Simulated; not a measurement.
# CH₇AlN₂: one molecule under many settings, part 2 of 2

Gaussian basis; the settings change from run to run. The steps go on from the part before.

## (6) BLYP/def2-mTZVP

This run has charge +1, multiplicity 2, D4 dispersion.

Input file in.yaml:

```yaml
crystal:
  periodic: [false, false, false]
  atoms:
    - {symbol: N, position_ang: [-1.127634, 1.449304, 0.196556]}
    - {symbol: C, position_ang: [0.054131, 0.809619, -0.353246]}
    - {symbol: N, position_ang: [0.521671, -0.229226, 0.523559]}
    - {symbol: Al, position_ang: [0.776400, -1.942619, 0.162112]}
    - {symbol: H, position_ang: [-1.386936, 2.262437, -0.348777]}
    - {symbol: H, position_ang: [-1.910774, 0.806436, 0.190824]}
    - {symbol: H, position_ang: [0.809057, 1.597676, -0.478596]}
    - {symbol: H, position_ang: [-0.100085, 0.359789, -1.346373]}
    - {symbol: H, position_ang: [0.672108, 0.134580, 1.455428]}
    - {symbol: H, position_ang: [0.440749, -2.434803, -1.306216]}
    - {symbol: H, position_ang: [1.316715, -2.870193, 1.325530]}
basis:
  gaussian: {orbitals: def2-mTZVP}
total_charge: 1
magnetization: {spin_polarized: true, initial_magnetization: 1}
hamiltonian: {xc: {name: BLYP}, dispersion: d4}
output: {forces: true}
```

Command:

```
> dft run in.yaml --threads 2 --pin off --events-out ev --progress --plain --max-ram 4352MiB
```

Standard output:

```text
Functional definition: BLYP
  name "BLYP"
  cite "Becke, Phys. Rev. A 38, 3098 (1988) doi:10.1103/PhysRevA.38.3098"
  cite "Lee, Yang & Parr, Phys. Rev. B 37, 785 (1988) doi:10.1103/PhysRevB.37.785"
  parameter beta = 0.0042
  parameter a = 0.04918
  parameter b = 0.132
  parameter c = 0.2533
  parameter d = 0.349
  exchange = b88_x(beta = beta)
  correlation = lyp_c(a = a, b = b, c = c, d = d)
999 factors; their error is unknown
mean field evaluation 1: about -10684.3749 eV, gradient 8.9e1 eV
mean field evaluation 2: about -10370.4166 eV, gradient 2.1e2 eV
mean field evaluation 4: about -10708.6274 eV, gradient 4.0e1 eV
mean field evaluation 8: about -10719.3311 eV, gradient 3.1e0 eV
mean field evaluation 16: about -10719.3302 eV, gradient 7.9e-3 eV
mean field evaluation 32: about -10718.2783 eV, gradient 6.8e0 eV
mean field -10719.33019988 eV, -393.9281190225 hartree, gradient 1.9e-5 eV, S^2 0.752988; 5 other end points of the search recorded, 0 dependent functions left out
the calculation of the forces begins
reference -10719.33056751 eV, -393.9281325327 hartree; 20, 19 occupied and 80, 81 virtual orbitals, 999 factors
Total energy: -10719.67871843 eV, -393.9409268432 hartree
Atom 0 at    -1.127634     1.449304     0.196556 Å, force     0.399292    -0.859272    -1.264937 eV/Å
Atom 1 at     0.054131     0.809619    -0.353246 Å, force    -0.401335     0.057049     0.336614 eV/Å
Atom 2 at     0.521671    -0.229226     0.523559 Å, force    -0.169782     1.961628     0.230977 eV/Å
Atom 3 at     0.776400    -1.942619     0.162112 Å, force     0.562015    -2.672505    -0.394758 eV/Å
Atom 4 at    -1.386936     2.262437    -0.348777 Å, force    -0.046437     0.896071     0.219743 eV/Å
Atom 5 at    -1.910774     0.806436     0.190824 Å, force    -0.493226    -0.276367     0.670473 eV/Å
Atom 6 at     0.809057     1.597676    -0.478596 Å, force     0.480243     0.040529    -0.145869 eV/Å
Atom 7 at    -0.100085     0.359789    -1.346373 Å, force    -0.253607     0.187520    -0.387151 eV/Å
Atom 8 at     0.672108     0.134580     1.455428 Å, force     0.036400     0.201514     0.738476 eV/Å
Atom 9 at     0.440749    -2.434803    -1.306216 Å, force     0.007535     0.294137    -0.061286 eV/Å
Atom 10 at     1.316715    -2.870193     1.325530 Å, force    -0.121099     0.169695     0.057717 eV/Å
Dipole moment:    -0.274856     0.529451    -0.161152 e Å
```

Wall time 9.5 s (2 threads of Arm Neoverse V1, shared host).

Largest force 2.759 eV/Å, ⟨S²⟩ 0.753.

## (7) wB97X-V/cc-pVDZ

Set apart from the defaults: multiplicity 3, restricted open-shell orbitals, a grid of angular degree 23, relativity set to none.

in.yaml: that of step 6 with these lines changed.

```diff
@@ -15,6 +15,4 @@
 basis:
-  gaussian: {orbitals: def2-mTZVP}
-total_charge: 1
-magnetization: {spin_polarized: true, initial_magnetization: 1}
-hamiltonian: {xc: {name: BLYP}, dispersion: d4}
-output: {forces: true}
+  gaussian: {orbitals: cc-pVDZ, final_grid: {core_spheres: 8, valence_spheres: 7, degree: 23}}
+magnetization: {spin_polarized: false, initial_magnetization: 2}
+hamiltonian: {xc: {name: wB97X-V}, pseudopotentials: {relativity: none}}
```

Same command.

Standard output:

```text
Functional definition: wB97X-V
  name "wB97X-V"
  cite "Mardirossian & Head-Gordon, Phys. Chem. Chem. Phys. 16, 9904 (2014) doi:10.1039/C3CP54374A"
  cite "Becke, J. Chem. Phys. 107, 8554 (1997) doi:10.1063/1.475007"
  cite "Vydrov & Van Voorhis, J. Chem. Phys. 133, 244103 (2010) doi:10.1063/1.3521275"
  parameter omega = 0.3/bohr
  parameter cx = 0.167
  parameter cx1 = 0.603
  parameter cx2 = 1.194
  parameter css0 = 0.556
  parameter css1 = -0.257
  parameter cos0 = 1.219
  parameter cos1 = -1.850
  parameter b = 6.0
  parameter c = 0.01
  exchange = spin_sum(e_x_unif_sr(omega)*poly(b97_u_x, 1 - cx, cx1, cx2)) + cx*exact_x_sr(omega) + exact_x_lr(omega)
  correlation = spin_sum(e_c_pw_same_spin*poly(b97_u_same, css0, css1))
      + integral(e_c_pw_opposite_spin*poly(b97_u_opposite, cos0, cos1)) + vv10(b, c)
883 factors; integrals over basis functions are off by at most 1.2e-3 eV
303 factors; integrals over basis functions are off by at most 8.6e-6 eV
mean field evaluation 1: about -10716.6580 eV, gradient 3.7e1 eV
mean field evaluation 2: about -10716.7860 eV, gradient 3.7e1 eV
mean field evaluation 4: about -10720.2325 eV, gradient 9.9e0 eV
mean field evaluation 8: about -10720.9488 eV, gradient 7.0e-1 eV
mean field evaluation 16: about -10720.9552 eV, gradient 1.1e-2 eV
mean field evaluation 32: about -10720.8086 eV, gradient 2.8e0 eV
mean field -10720.95519516 eV, -393.9878364977 hartree, gradient 3.9e-5 eV, S^2 2.000000; 2 other end points of the search recorded, 0 dependent functions left out
reference -10720.95519448 eV, -393.9878364727 hartree; 21, 19 occupied and 74, 76 virtual orbitals, 883 factors
Total energy: -10720.95519448 eV, -393.9878364727 hartree
```

It took 8.5 s on 2 threads of Arm Neoverse V1, shared host.

## (8) r2SCAN0/def2-SVPD

in.yaml: that of step 7 with these lines changed.

```diff
@@ -15,4 +15,4 @@
 basis:
-  gaussian: {orbitals: cc-pVDZ, final_grid: {core_spheres: 8, valence_spheres: 7, degree: 23}}
-magnetization: {spin_polarized: false, initial_magnetization: 2}
-hamiltonian: {xc: {name: wB97X-V}, pseudopotentials: {relativity: none}}
+  gaussian: {orbitals: def2-SVPD}
+hamiltonian: {xc: {name: r2SCAN0}}
+output: {forces: true}
```

Launched as before.

Standard output:

```text
Functional definition: r2SCAN0
  name "r2SCAN0"
  cite "Bursch, Neugebauer, Ehlert & Grimme, J. Chem. Phys. 156, 134105 (2022) doi:10.1063/5.0086040"
  cite "Furness, Kaplan, Ning, Perdew & Sun, J. Phys. Chem. Lett. 11, 8208 (2020) doi:10.1021/acs.jpclett.0c02405"
  cite "Furness, Kaplan, Ning, Perdew & Sun, J. Phys. Chem. Lett. 11, 9248 (2020) doi:10.1021/acs.jpclett.0c03077"
  parent r2scan
  parameter a = 0.25
  parameter k0 = 0.174
  parameter k1 = 0.065
  parameter a1 = 4.9479
  exchange = (1 - a)*r2scan_x(k0 = k0, k1 = k1, a1 = a1) + a*exact_x
  correlation = r2scan_c
1212 factors; their error is unknown
mean field evaluation 1: about -10712.5734 eV, gradient 5.8e1 eV
mean field evaluation 2: about -10699.8264 eV, gradient 9.1e1 eV
mean field evaluation 4: about -10719.7271 eV, gradient 5.6e0 eV
mean field evaluation 8: about -10719.7908 eV, gradient 2.1e-2 eV
mean field evaluation 16: about -10719.8247 eV, gradient 4.0e-5 eV
mean field -10719.82472841 eV, -393.9462926109 hartree, gradient 4.0e-5 eV, S^2 0.000000; 0 other end points of the search recorded, 0 dependent functions left out
the calculation of the forces begins
reference -10719.82474202 eV, -393.9462931112 hartree; 20, 20 occupied and 120, 120 virtual orbitals, 1212 factors
Total energy: -10719.82474202 eV, -393.9462931112 hartree
Atom 0 at    -1.127634     1.449304     0.196556 Å, force     0.048762    -0.066288    -0.190583 eV/Å
Atom 1 at     0.054131     0.809619    -0.353246 Å, force    -0.056966     0.002375     0.185897 eV/Å
Atom 2 at     0.521671    -0.229226     0.523559 Å, force    -0.034618     0.220296     0.022970 eV/Å
Atom 3 at     0.776400    -1.942619     0.162112 Å, force     0.043112    -0.262154    -0.044876 eV/Å
Atom 4 at    -1.386936     2.262437    -0.348777 Å, force    -0.022105    -0.026439     0.053780 eV/Å
Atom 5 at    -1.910774     0.806436     0.190824 Å, force     0.015268     0.055471     0.035770 eV/Å
Atom 6 at     0.809057     1.597676    -0.478596 Å, force     0.045007     0.045176    -0.015059 eV/Å
Atom 7 at    -0.100085     0.359789    -1.346373 Å, force    -0.036693    -0.005439    -0.063262 eV/Å
Atom 8 at     0.672108     0.134580     1.455428 Å, force     0.004443    -0.003743     0.013809 eV/Å
Atom 9 at     0.440749    -2.434803    -1.306216 Å, force     0.012238     0.013330     0.047449 eV/Å
Atom 10 at     1.316715    -2.870193     1.325530 Å, force    -0.018448     0.027415    -0.045895 eV/Å
Dipole moment:    -0.101743     0.163731    -0.166624 e Å
```

Wall time 6 s (2 threads of Arm Neoverse V1, shared host).

Largest force 0.269 eV/Å, dipole 1.22 D.

## (9) B3LYP5/cc-pVDZ

in.yaml: that of step 8 with these lines changed.

```diff
@@ -15,4 +15,3 @@
 basis:
-  gaussian: {orbitals: def2-SVPD}
-hamiltonian: {xc: {name: r2SCAN0}}
-output: {forces: true}
+  gaussian: {orbitals: cc-pVDZ}
+hamiltonian: {xc: {name: B3LYP5}}
```

Launched as before.

Standard output:

```text
Functional definition: B3LYP5
  name "B3LYP5"
  cite "Stephens, Devlin, Chabalowski & Frisch, J. Phys. Chem. 98, 11623 (1994) doi:10.1021/j100096a001"
  cite "Becke, Phys. Rev. A 38, 3098 (1988) doi:10.1103/PhysRevA.38.3098"
  cite "Lee, Yang & Parr, Phys. Rev. B 37, 785 (1988) doi:10.1103/PhysRevB.37.785"
  cite "Vosko, Wilk & Nusair, Can. J. Phys. 58, 1200 (1980) doi:10.1139/p80-159"
  parameter a0 = 0.2
  parameter ax = 0.72
  parameter ac = 0.81
  exchange = (1 - a0 - ax)*slater_x + ax*b88_x + a0*exact_x
  correlation = (1 - ac)*vwn5_c + ac*lyp_c
1251 factors; their error is unknown
mean field evaluation 1: about -10715.0861 eV, gradient 6.7e1 eV
mean field evaluation 2: about -10684.7479 eV, gradient 1.2e2 eV
mean field evaluation 4: about -10724.7091 eV, gradient 9.5e0 eV
mean field evaluation 8: about -10724.8854 eV, gradient 2.2e-1 eV
mean field evaluation 16: about -10724.9178 eV, gradient 6.5e-5 eV
mean field -10724.91779428 eV, -394.1334593294 hartree, gradient 6.5e-5 eV, S^2 0.000000; 0 other end points of the search recorded, 0 dependent functions left out
reference -10724.91806112 eV, -394.1334691356 hartree; 20, 20 occupied and 75, 75 virtual orbitals, 1251 factors
Total energy: -10724.91806112 eV, -394.1334691356 hartree
```

It took 1.6 s on 2 threads of Arm Neoverse V1, shared host.

## (10) CCSD/def2-SVP

Set apart from the defaults: coordinates scaled by 0.92, correlated electrons set to all, 2 DIIS vectors, the search for lower states set to light.

Input file in.yaml:

```yaml
crystal:
  periodic: [false, false, false]
  atoms:
    - {symbol: N, position_ang: [-1.037423, 1.333359, 0.180832]}
    - {symbol: C, position_ang: [0.049801, 0.744850, -0.324987]}
    - {symbol: N, position_ang: [0.479937, -0.210887, 0.481674]}
    - {symbol: Al, position_ang: [0.714288, -1.787210, 0.149143]}
    - {symbol: H, position_ang: [-1.275981, 2.081442, -0.320875]}
    - {symbol: H, position_ang: [-1.757912, 0.741921, 0.175558]}
    - {symbol: H, position_ang: [0.744332, 1.469862, -0.440309]}
    - {symbol: H, position_ang: [-0.092078, 0.331006, -1.238663]}
    - {symbol: H, position_ang: [0.618339, 0.123813, 1.338994]}
    - {symbol: H, position_ang: [0.405489, -2.240018, -1.201718]}
    - {symbol: H, position_ang: [1.211378, -2.640577, 1.219487]}
basis:
  gaussian: {orbitals: def2-SVP}
hamiltonian: {xc: {name: HF}}
correlation: {method: ccsd, electrons: all, diis_vectors: 2}
scf: {lower_state_search: light}
```

Same command.

Standard output:

```text
Functional definition: HF
  name "HF"
  cite "Fock, Z. Phys. 61, 126 (1930) doi:10.1007/BF01340294"
  parent pbe
  exchange = exact_x
  correlation = 0
941 factors; integrals over basis functions are off by at most 1.3e-3 eV
mean field evaluation 1: about -10676.6921 eV, gradient 4.1e1 eV
mean field evaluation 2: about -10676.7002 eV, gradient 4.1e1 eV
mean field evaluation 4: about -10680.5256 eV, gradient 3.4e0 eV
mean field evaluation 8: about -10680.5635 eV, gradient 1.7e-4 eV
mean field evaluation 16: about -10680.5535 eV, gradient 1.8e-1 eV
mean field -10680.56352232 eV, -392.5034698992 hartree, gradient 2.0e-6 eV, S^2 0.000000; 0 other end points of the search recorded, 0 dependent functions left out
reference -10680.56352232 eV, -392.5034698992 hartree; 20, 20 occupied and 75, 75 virtual orbitals, 941 factors
second order -15.31736837 eV of doubles, -0.00000000 eV of singles
cycle   1  -16.08381043 eV  change   -7.7e-1 eV  update   7.9e-2
cycle   2  -16.47051103 eV  change   -3.9e-1 eV  update   2.3e-2
cycle   3  -16.53854422 eV  change   -6.8e-2 eV  update   1.2e-2
cycle   4  -16.53684355 eV  change    1.7e-3 eV  update   4.0e-3
cycle   5  -16.53669571 eV  change    1.5e-4 eV  update   2.1e-3
cycle   6  -16.53313045 eV  change    3.6e-3 eV  update   6.1e-4
cycle   7  -16.53195774 eV  change    1.2e-3 eV  update   3.2e-4
cycle   8  -16.53149372 eV  change    4.6e-4 eV  update   1.2e-4
cycle   9  -16.53143485 eV  change    5.9e-5 eV  update   4.8e-5
cycle  10  -16.53137053 eV  change    6.4e-5 eV  update   2.4e-5
cycle  11  -16.53137455 eV  change   -4.0e-6 eV  update   1.1e-5
Total energy: -10697.09489687 eV, -393.1109867086 hartree
```

Run time: 8 s. Hardware: 2 threads of Arm Neoverse V1, shared host.

T1 0.008.

## (11) The runs in one table

```csv
level,charge,multiplicity,geometry,functions,energy (eV),time
PBE/def2-TZVPD,0,1,relaxed,217,-10721.212,4.2 s
r2SCAN50/6-31++G**,0,1,shaken,122,-10720.429,2.7 s
r2SCANh/cc-pVTZ,0,1,scaled,222,-10723.890,8 s
r2SCAN50/aug-pcseg-2,0,1,"relaxed, point charge",349,-10726.146,16 s
BLYP/def2-mTZVP,1,2,relaxed,100,-10719.679,9.5 s
wB97X-V/cc-pVDZ,0,3,relaxed,95,-10720.955,8.5 s
r2SCAN0/def2-SVPD,0,1,relaxed,140,-10719.825,6 s
B3LYP5/cc-pVDZ,0,1,relaxed,95,-10724.918,1.6 s
CCSD/def2-SVP,0,1,scaled,95,-10697.095,8 s
```

## (12) Outcome

This closing draws on all 2 parts.

```
                                         quantity                       value
                                             runs                           9
                                         quickest       B3LYP5/cc-pVDZ, 1.6 s
                                          slowest  r2SCAN50/aug-pcseg-2, 16 s
spread of total energies, same state and geometry                      5.1 eV
                  dipole, same state and geometry              1.22 to 1.27 D
```

Run time spans a factor of 10, from B3LYP5/cc-pVDZ to r2SCAN50/aug-pcseg-2. The jobs differ in tasks and options as well as level. Total energies at one charge and spin differ by 5 eV between levels, so only differences within one level mean anything. At the PBE0-D4/def2-TZVP geometry and in the same state, runs without warnings or point charges leave forces up to 0.42 eV/Å (PBE/def2-TZVPD), against 14.1 eV/Å where the atoms were moved.
